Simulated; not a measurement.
# Molecular dynamics of Li₇Be₈H₂₄, charge -1

Input:

```yaml
crystal:
  lattice:
    - [0.0, 6.362293, 4.454504]
    - [4.581461, 0.0, 4.454504]
    - [4.581461, 6.362293, 0.0]
  atoms:
    - { symbol: Li, position: [0.41418106, 0.13557955, 0.34760344] }
    - { symbol: Li, position: [0.56373376, 0.37113584, 0.72453046] }
    - { symbol: Li, position: [0.87663471, 0.12847173, 0.82238729] }
    - { symbol: Li, position: [0.14776335, 0.39298255, 0.17133684] }
    - { symbol: Be, position: [0.20554589, 0.31821266, 0.76229901] }
    - { symbol: Be, position: [0.81217567, 0.26518242, 0.17809559] }
    - { symbol: Be, position: [0.00418301, -0.04410942, 0.49160579] }
    - { symbol: Be, position: [0.51522604, -0.01715921, -0.00146071] }
    - { symbol: H, position: [0.28055683, 0.02689498, 0.64925182] }
    - { symbol: H, position: [-0.04161663, 0.83670172, 0.04605099] }
    - { symbol: H, position: [0.25129738, 0.91230607, 0.29305869] }
    - { symbol: H, position: [0.48421178, 0.3086099, 0.00673537] }
    - { symbol: H, position: [0.20115134, 0.51991803, 0.82883699] }
    - { symbol: H, position: [0.53825611, 0.73732533, 0.42711818] }
    - { symbol: H, position: [0.24746263, 0.57873351, 0.25152791] }
    - { symbol: H, position: [0.04812536, 0.22284998, 0.49377663] }
    - { symbol: H, position: [0.87284981, 0.55232341, 0.36285373] }
    - { symbol: H, position: [0.64142434, 0.35385749, 0.11797152] }
    - { symbol: H, position: [0.97548587, 0.15426048, 0.26254484] }
    - { symbol: H, position: [0.61073313, 0.9758787, 0.11500885] }
    - { symbol: Li, position: [0.05781369, 0.85041423, 0.2037642] }
    - { symbol: Li, position: [0.44968468, 0.57109588, 0.36167754] }
    - { symbol: Li, position: [0.51193783, 0.92846924, 0.66111776] }
    - { symbol: Be, position: [0.76107337, 0.71177566, 0.26231703] }
    - { symbol: Be, position: [0.18972085, 0.78941147, 0.77536798] }
    - { symbol: Be, position: [0.51665213, 0.54090355, -0.02004473] }
    - { symbol: Be, position: [0.02028206, 0.49805905, 0.53744737] }
    - { symbol: H, position: [0.75425025, 0.53337803, 0.18797356] }
    - { symbol: H, position: [0.45823706, 0.3194456, 0.58133792] }
    - { symbol: H, position: [0.77134152, 0.44433642, 0.76741138] }
    - { symbol: H, position: [0.88809163, 0.74645561, 0.54385283] }
    - { symbol: H, position: [0.69281591, 1.08569734, 0.31579365] }
    - { symbol: H, position: [1.00336637, 0.20506948, 0.93478828] }
    - { symbol: H, position: [0.72451057, 0.06697399, 0.75161963] }
    - { symbol: H, position: [0.57219298, 0.74666956, 0.94496845] }
    - { symbol: H, position: [0.3688814, 0.08006977, 0.91938981] }
    - { symbol: H, position: [0.06239857, 0.88082042, 0.66177469] }
    - { symbol: H, position: [0.37400038, 0.68819918, 0.84034616] }
    - { symbol: H, position: [0.14831029, 0.49002108, 0.61738724] }
total_charge: -1
basis:
  ecutwfc: 420.0
kpoints:
  mp_grid: { grid: [2, 2, 2] }
hamiltonian:
  xc: pbe
  dispersion: d3bj
scf:
  occupations: { method: fermi_dirac, width: 0.05 }
  lower_state_search: "off"
md:
  timestep: 0.5
  n_steps: 160
  ensemble: nve
  temperature: 1120.0
  initial_velocities: maxwell_boltzmann
  seed: 602403
```

Command:

```bash
$ dft run input.yaml --threads 1 --pin off --max-ram 3072MiB --backend cpu --events-out ev --progress --plain --runs-dir out
```

It goes on from the last frame of an earlier run, with new velocities.

Output, in part (step lines):

```
md step     0: t =     0.00 fs  T =  1120.0 K  F+E_penalty+E_count = -2558.56158718 eV  E_kin = 5.501306 eV  conserved = -2553.06028163 eV  (7 SCF iters)
[... lines left out ...]
```

The steps, from the saved trajectory:

```
time (fs)  T (K)  potential energy less start (eV)  conserved less start (meV/atom)
      0.0   1120                             0.000                             0.00
      2.5   1007                             0.556                             0.05
      5.0    806                             1.548                             0.15
      7.5    778                             1.684                             0.12
     10.0    863                             1.262                             0.04
     12.5    863                             1.264                             0.09
     15.0    915                             1.009                             0.06
     17.5    950                             0.836                             0.02
     20.0    855                             1.308                             0.11
     22.5    826                             1.450                             0.12
     25.0    898                             1.092                             0.05
     27.5    944                             0.864                             0.04
     30.0    923                             0.971                             0.02
     32.5    832                             1.416                             0.05
     35.0    747                             1.832                             0.04
     37.5    655                             2.287                             0.07
     40.0    665                             2.241                             0.11
     42.5    817                             1.489                             0.00
     45.0    866                             1.249                             0.05
     47.5    922                             0.973                             0.05
     50.0    952                             0.823                            -0.02
     52.5    809                             1.531                             0.08
     55.0    698                             2.075                             0.12
     57.5    723                             1.955                             0.11
     60.0    852                             1.316                             0.01
     62.5    861                             1.273                             0.06
     65.0    898                             1.095                             0.06
     67.5    988                             0.648                            -0.02
     70.0    952                             0.828                             0.07
     72.5    942                             0.876                             0.00
     75.0    846                             1.350                             0.08
     77.5    798                             1.582                             0.08
     80.0    845                             1.354                             0.09
```

All steps were run. The conserved energy stayed within 0.16 meV per atom of its start (net change 0.086 meV per atom), so the integration is sound. A run of 0.08 ps of so small a system gives no equilibrium averages. Limits of this set-up: coarse k mesh, charged cell in a uniform background, uncorrected.

Mean squared displacements from the first frame to the last, about the centre of mass: Li 0.28 Å², Be 0.29 Å², H 0.32 Å².

Last frame:

```xyz
39
Lattice="0.0000 6.3623 4.4545 4.5815 0.0000 4.4545 4.5815 6.3623 0.0000" Properties=species:S:1:pos:R:3
Li 1.773 4.645 1.971
Li 5.132 8.194 3.906
Li 4.312 11.067 4.724
Li 2.674 2.359 2.592
Be 5.122 5.844 2.292
Be 2.302 6.171 4.703
Be 2.089 3.071 0.209
Be -0.949 3.427 2.595
H 3.938 5.715 1.880
H 4.081 0.293 3.119
H 5.603 3.922 4.835
H 1.644 3.157 3.461
H 6.461 7.282 2.893
H 5.462 6.151 5.908
H 3.991 2.924 3.540
H 3.098 3.514 1.284
H 4.128 8.346 5.904
H 2.609 4.893 3.993
H 1.850 8.175 5.045
H 4.833 3.981 7.349
Li 4.966 1.410 4.890
Li 4.308 4.885 4.327
Li 7.271 7.014 6.424
Be 4.142 6.819 6.178
Be 7.329 6.495 3.834
Be 2.303 3.481 4.624
Be 5.037 3.294 2.442
H 3.468 6.028 5.401
H 4.946 6.462 3.515
H 5.621 9.484 5.328
H 6.039 8.884 7.629
H 6.355 6.599 7.982
H 5.923 12.351 5.442
H 3.660 9.372 3.894
H 7.660 9.583 5.719
H 4.075 8.455 2.275
H 7.006 5.234 4.561
H 7.645 7.316 4.744
H 5.475 4.519 2.862
```

Run time: 8.5 min on 1 thread of Arm Neoverse V2 (shared host), peak memory 0.6 GiB.
